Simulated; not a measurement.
# HfO2: stress in a strained cell, part 2 of 2

Aim: deform HfO2 (equal xx and yy strain of +1 %) and compute stress, forces and field gradients with LAPW, PAW and all-electron datasets made for the crystal.

DFT LDA; a database cell (COD). «Crystal datasets» are all-electron PAW datasets made for this crystal. Earlier steps stand in the parts before.

### Step 5. Datasets made for this crystal

File input.yaml:

```yaml
crystal:
  lattice:
    - [0.0, 2.583075, 2.5575]
    - [2.583075, 0.0, 2.5575]
    - [2.583075, 2.583075, 0.0]
  atoms:
    - { symbol: Hf, position: [0.0, 0.0, 0.0] }
    - { symbol: O, position: [0.25, 0.25, 0.25] }
    - { symbol: O, position: [0.75, 0.75, 0.75] }
kpoints:
  mp_grid: { grid: [9, 9, 9] }
scf:
  occupations: { method: fermi_dirac, width: 0.01 }
hamiltonian:
  xc: lda
  pseudopotentials: { kind: all_electron, datasets: crystal }
output:
  forces: true
  stress: true
  eigenvalues: true
  efg: { contact_densities: true }
```

Launch:

```
$ dft run input.yaml --threads 1 --pin off --max-ram 6144MiB --backend cpu --events-out ev --progress --plain --runs-dir out
```

Log:

```text
hamiltonian.pseudopotentials.datasets: crystal makes datasets for this crystal and solves the spheres of its atoms anew in each pass: cutoff 440.0 eV, the density's 1760.0 eV; for an error of 0.50 meV an atom under PBE, 1.5 meV for the cell; an energy difference from a run of another recipe may be off by several times the error for the cell, under r2SCAN by more, where some 0.1 meV an atom stays at smaller errors; O in spheres of 0.937 Å, 6 of its electrons in bands; Hf in spheres of 1.286 Å, 26 of its electrons in bands
Hf: output.efg is read without spin–orbit coupling, which moves field gradients at and beside such atoms by some per cent and up to a factor of two; PAW files take it under magnetization.noncollinear and magnetization.spin_orbit
Engine: dft
Pseudopotentials: kind: all_electron
Pseudopotential: Hf, paw, valence charge 26, recommended cutoff 440 eV (normal), Koelling and Harmon's equation, gaussian nucleus
Pseudopotential: O, paw, valence charge 6, recommended cutoff 440 eV (normal), Koelling and Harmon's equation, gaussian nucleus
Functional definition: SPW92
  exchange = slater_x
  correlation = pw_c
Crystal: 3 atoms, lattice volume = 34.129 Å³
Basis set: ecut = 440 eV, 725 PW (Γ)
Bands: 23, of which v1, the nominal top of the filled ones, is band 19 counted from 1 (18 counted from 0)
Symmetry: 16 space group operations
Space group: I4/mmm (ITA 139), of the structure as read, at distance tolerance 3.2e-5 Å
k-points: 75 of 729
Non-local potential: Hf, projectors of the file, l = 0: 2, l = 1: 2, l = 2: 1, l = 3: 2
Non-local potential: O, projectors of the file, l = 0: 1, l = 1: 2
PAW form: soft (Blöchl's): semilocal exchange-correlation on the pseudo side does not see the compensation charge
PAW one-centre angular grid: Hf, 590 points (default); XC on its mesh's 1801 points in the sphere
PAW one-centre angular grid: O, 110 points (default); XC on its mesh's 1923 points in the sphere
Initial density: superposition of atomic densities (neutral atoms: chi_scale 0, normalization atom)
Initial wavefunctions: pseudopotential atomic-orbital guess
Functional: x = slater, c = lda
iter 1 solved again at ethr=3.59e-2 eV; its pass at ethr=1.00e-1 eV (dr2=1.36e1 eV) is discarded
SCF iter   1: F=—  HF=-414087.654970 eV  |F-HF|=—  |Δ(HF+E_count)|=         —  Δρ=1.92e-1  dr2=1.34e1  ethr=3.59e-2  ⟨swp⟩=2.0  Hψ=8232  notcnv=0
preconditioner: auto → none  [insulator: Δε(μ)=6.625 eV  Ē_g=18.295 eV  σ=0.010 eV  W_gap=1.00  n_scr=14 (ndim 8)  ℏωp=38.1 eV  f_vac=0.000  D(μ)=0.00/eV (n_scr^D=0)  ε∞_Penn≈5.3]
SCF iter   2: F=—  HF=-414085.331286 eV  |F-HF|=—  |Δ(HF+E_count)|=    2.32e0  Δρ=1.60e-1  dr2=5.98e0  ethr=3.53e-2  ⟨swp⟩=4.1  Hψ=4653  notcnv=0
iter 3 solved again at ethr=5.97e-4 eV; its pass at ethr=1.57e-2 eV (dr2=2.27e-1 eV) is discarded
SCF iter   3: F=—  HF=-414083.900762 eV  |F-HF|=—  |Δ(HF+E_count)|=    1.43e0  Δρ=2.57e-2  dr2=2.28e-1  ethr=5.97e-4  ⟨swp⟩=2.2  Hψ=7870  notcnv=0
SCF iter   4: F=—  HF=-414083.854615 eV  |F-HF|=—  |Δ(HF+E_count)|=   4.61e-2  Δρ=1.10e-2  dr2=4.39e-2  ethr=5.97e-4  ⟨swp⟩=3.4  Hψ=4414  notcnv=0  defer=2
SCF iter   5: F=—  HF=-414083.837513 eV  |F-HF|=—  |Δ(HF+E_count)|=   1.71e-2  Δρ=4.13e-3  dr2=8.16e-3  ethr=1.15e-4  ⟨swp⟩=3.3  Hψ=4616  notcnv=0  defer=4
SCF iter   6: F=—  HF=-414083.837690 eV  |F-HF|=—  |Δ(HF+E_count)|=   1.77e-4  Δρ=2.93e-3  dr2=4.16e-3  ethr=2.15e-5  ⟨swp⟩=4.1  Hψ=4707  notcnv=0  defer=2
SCF iter   7: F=—  HF=-414083.836578 eV  |F-HF|=—  |Δ(HF+E_count)|=   1.11e-3  Δρ=8.16e-4  dr2=3.34e-4  ethr=1.10e-5  ⟨swp⟩=3.7  Hψ=4964  notcnv=0  defer=5
SCF iter   8: F=—  HF=-414083.836478 eV  |F-HF|=—  |Δ(HF+E_count)|=   1.00e-4  Δρ=4.38e-5  dr2=5.28e-7  ethr=8.79e-7  ⟨swp⟩=3.2  Hψ=3826  notcnv=0  defer=4
SCF iter   9: F=—  HF=-414083.836481 eV  |F-HF|=—  |Δ(HF+E_count)|=   3.73e-6  Δρ=3.34e-5  dr2=4.60e-7  ethr=1.39e-9  ⟨swp⟩=4.5  Hψ=4476  notcnv=0  defer=2
SCF iter  10: F=-414083.836481 eV  HF=-414083.836481 eV  |F-HF|=6.11e-8  |Δ(HF+E_count)|=   1.19e-7  Δρ=1.07e-5  dr2=5.38e-8  ethr=1.21e-9  ⟨swp⟩=3.0  Hψ=3297  notcnv=0  defer=2
SCF 1 converged in 10 iterations: F = -414083.836481 eV  dr2 = 5.38e-8
  Residual-converged pass: ⟨swp⟩=3.9  Hψ=4102  notcnv=0  max |occ|·‖R‖ = 6.5e-6 eV (tolerance 6.5e-6 eV)  dr2=5.19e-8  dr2_onsite=4.89e-8  max |Δocc| = 0.0e0
SCF converged after 10 iterations
Free energy (F): -414083.836481 eV
Harris-Foulkes:  -414083.836481 eV  (|F-HF|=6.11e-8)
Internal energy: -414083.836481 eV  (E = F + TS)
E sigma→0 (E₀):  -414083.836481 eV
Past the cutoff: the bands carry plane waves up to 1.75 times it, of which those up to 1.5 times it add -0.000222 eV an atom, each by itself; the spheres take 0.000172 eV an atom off the energy for waves past 1.75 times it
By the cutoff:   a pressure is off by up to 0.007 GPa (1.2 times the spheres' own share and the shells' term, over an atom's volume, and 0.004 GPa: a bound that held against runs at twice the plane waves)
Past the cutoffs: a stress includes 0.0011 GPa for waves and charges beyond them, in addition to the slope of what the spheres take
In the spheres:  the bands' charges fall short by 8.7e-7 e at most (sound up to 1e-3)
Fermi energy:    16.734167 eV
--- Per-component energies (eV) ---
  The terms above E_closure are by the made datasets' own strengths, without shells solved beside the bands.
--- Forces (eV/Å), atoms counted from 1 ---
  atom   1  Hf    -0.00000000     0.00000000     0.00000000
  atom   2  O      0.00000000     0.00000000     0.00000000
  atom   3  O      0.00000000     0.00000000     0.00000000
  max |Σ_I F_I| component: 3.47e-18 eV/Å
--- Stress (GPa, compression-positive) ---
      -21.913588       0.000000       0.000000
        0.000000     -21.913588       0.000000
        0.000000       0.000000     -17.588816
  P = ⅓ Tr σ = -20.4720 GPa (-204.720 kbar)
--- PAW observables at the nuclei: V_zz in 10²¹ V/m², potentials from the cell's mean, atoms counted from 1 ---
  atom   1  Hf V_zz =    +1.140287   η = 0.0000   by run symmetry: allowed
            electrostatic potential = -14173.623951 V   contact ρ = 7496499.439611 e/Å³
  atom   2  O  V_zz =    -0.343137   η = 0.0000   by run symmetry: allowed
            electrostatic potential = -628.302853 V   contact ρ = 2124.833453 e/Å³
  atom   3  O  V_zz =    -0.343137   η = 0.0000   by run symmetry: allowed
            electrostatic potential = -628.302853 V   contact ρ = 2124.833453 e/Å³
--- Band table (eV; the first three rows and the last of 75) ---
  k-point 0: bands = ["-46.2017", "-14.7364", "-14.7298", "-14.7298", "-3.2676", "-0.5077", "3.8034", "3.8044", "3.8044", "3.8616", "3.8616", "3.8618", "4.0643", "9.7996", "9.8112", "9.8112", "14.3311", "14.3311", "14.4589", "18.5055"]
  k-point 1: bands = ["-46.2004", "-14.7769", "-14.7387", "-14.7350", "-3.1159", "-0.6152", "3.8057", "3.8066", "3.8071", "3.8578", "3.8580", "3.8618", "4.0300", "9.9213", "9.9262", "10.1303", "13.9794", "14.1060", "14.2028", "18.7355"]
  k-point 2: bands = ["-46.1972", "-14.8867", "-14.7511", "-14.7481", "-2.7315", "-0.8612", "3.8107", "3.8114", "3.8156", "3.8493", "3.8497", "3.8620", "3.9619", "10.2204", "10.2261", "10.9177", "13.1967", "13.6592", "13.7299", "19.1396"]
  k-point 74: bands = ["-46.1869", "-15.0992", "-14.8581", "-14.8332", "-1.5875", "-1.2837", "3.8233", "3.8253", "3.8354", "3.8364", "3.8390", "3.8418", "3.8743", "8.7833", "11.4167", "11.5893", "13.2798", "13.4723", "14.9919", "18.5940"]
```

Wall time 20 s (1 thread of Arm Neoverse V2, shared host); peak memory 0.65 GiB.

Result: pressure -20.47 GPa; gap on the k mesh 3.49 eV (an odd mesh misses the zone boundary); Vzz Hf1 1.14 (η = 0.00), O2 -0.34 (η = 0.00) (10²¹ V/m²).

### Step 6. Stress and forces compared

Stress (GPa, compression positive):

```csv
method,xx,yy,zz,yz,xz,xy
LAPW,-21.91,-21.91,-17.59,0.00,0.00,0.00
PAW,-21.97,-21.97,-17.65,0.00,0.00,0.00
crystal datasets,-21.91,-21.91,-17.59,0.00,0.00,0.00
```

```
          method  pressure (GPa)  gap on the k mesh (eV)  Vzz Hf1 (10²¹ V/m²)  Vzz O2 (10²¹ V/m²)  SCF cycles, all passes
            LAPW          -20.47                    3.49                    –                   –                       9
             PAW          -20.53                    3.49                 1.15               -0.34                       7
crystal datasets          -20.47                    3.49                 1.14               -0.34                      10
```

### Step 7. Outcome

What follows sums up all 2 parts.

| quantity | value |
| --- | --- |
| pressure | LAPW -20.47, PAW -20.53, crystal datasets -20.47 GPa |
| largest shear or deviatoric stress (LAPW) | 2.88 GPa |

**Reading.** The largest part of the stress beyond the pressure is 2.88 GPa in size, in the zz component; the atoms are carried along and not relaxed. No run of the undeformed cell stands beside it, so the pressure holds what the given cell had before the change. PAW: stress within 0.06 GPa of LAPW. Crystal datasets: stress within 0.01 GPa of LAPW. Spin-orbit coupling is left out, though the cell holds Hf; in elements this heavy it can shift bands and gaps by tenths of an eV.

These are semilocal Kohn-Sham gaps, which aren't the measured quantity. Such gaps usually fall short of the measured ones.
